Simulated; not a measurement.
Set up this calculation, as the native input.

| Property | Result |
| --- | --- |
| Task | single point |
| Functional | PBE |
| Potentials or basis | built-in PAW |
| Cutoff | 420 eV (not typed: the program's choice for these potentials) |
| k mesh | 9 × 9 × 1 |
| Occupations | fermi-dirac, width 0.05 eV |
| Spin | no spin polarisation |
| Boundary along the surface normal | dipole_correction |
| Miller | [0, 0, 1] |
| Bulk formula | Ti2Ag |

Ti4Ag, a slab with vacuum:

```
Ti Ag
1.0
     2.94533    0.00000    0.00000
     0.00000    2.94533    0.00000
     0.00000    0.00000   22.76806
Ti Ag
4 1
Direct
  0.50000 0.50000 0.32941
  0.00000 0.00000 0.41093
  0.00000 0.00000 0.58907
  0.50000 0.50000 0.67059
  0.50000 0.50000 0.50000
```

The cell isn't the ideal one: the (0 0 1) slab of Ti2Ag, cut from the database cell, not relaxed.

These files were run (other wordings do the same):

input.yaml

```yaml
crystal:
  lattice:
    - [2.94532824, 0.0, 0.0]
    - [0.0, 2.94532824, 0.0]
    - [0.0, 0.0, 22.7680615012]
  atoms:
    - { symbol: Ti, position: [0.5, 0.5, 0.329408808] }
    - { symbol: Ti, position: [0.0, 0.0, 0.4109310593] }
    - { symbol: Ag, position: [0.5, 0.5, 0.5] }
    - { symbol: Ti, position: [0.0, 0.0, 0.5890689407] }
    - { symbol: Ti, position: [0.5, 0.5, 0.670591192] }
hamiltonian:
  xc: pbe
  pseudopotentials: { kind: paw }
kpoints:
  mp_grid: { grid: [9, 9, 1] }
scf:
  occupations: { method: fermi_dirac, width: 0.05 }
output:
  forces: true
  eigenvalues: true
  write_density: true
  write_potential: true
  elf: true
  volumetric_format: npy
efield:
  axis: 3
  dipole_correction: true
  ramp_width: 0.04
```

Potentials or basis: built-in PAW.

Launch:

```bash
$ dft run input.yaml --threads 4 --pin off --max-ram 11264MiB --backend cpu --events-out ev --progress --plain --runs-dir out
```

Results of the run:

```json
{
 "Largest force": "0.492 eV/Å",
 "Band gap on the k mesh": "none (metal or under the smearing width)",
 "Work function of the upper face": "3.98 eV",
 "Work function of the lower face": "3.98 eV",
 "Dipole across the slab": "0.000 e·Å"
}
```

Run time: 6.1 s on 4 threads of Arm Neoverse V1 (shared host), peak memory 0.52 GiB.
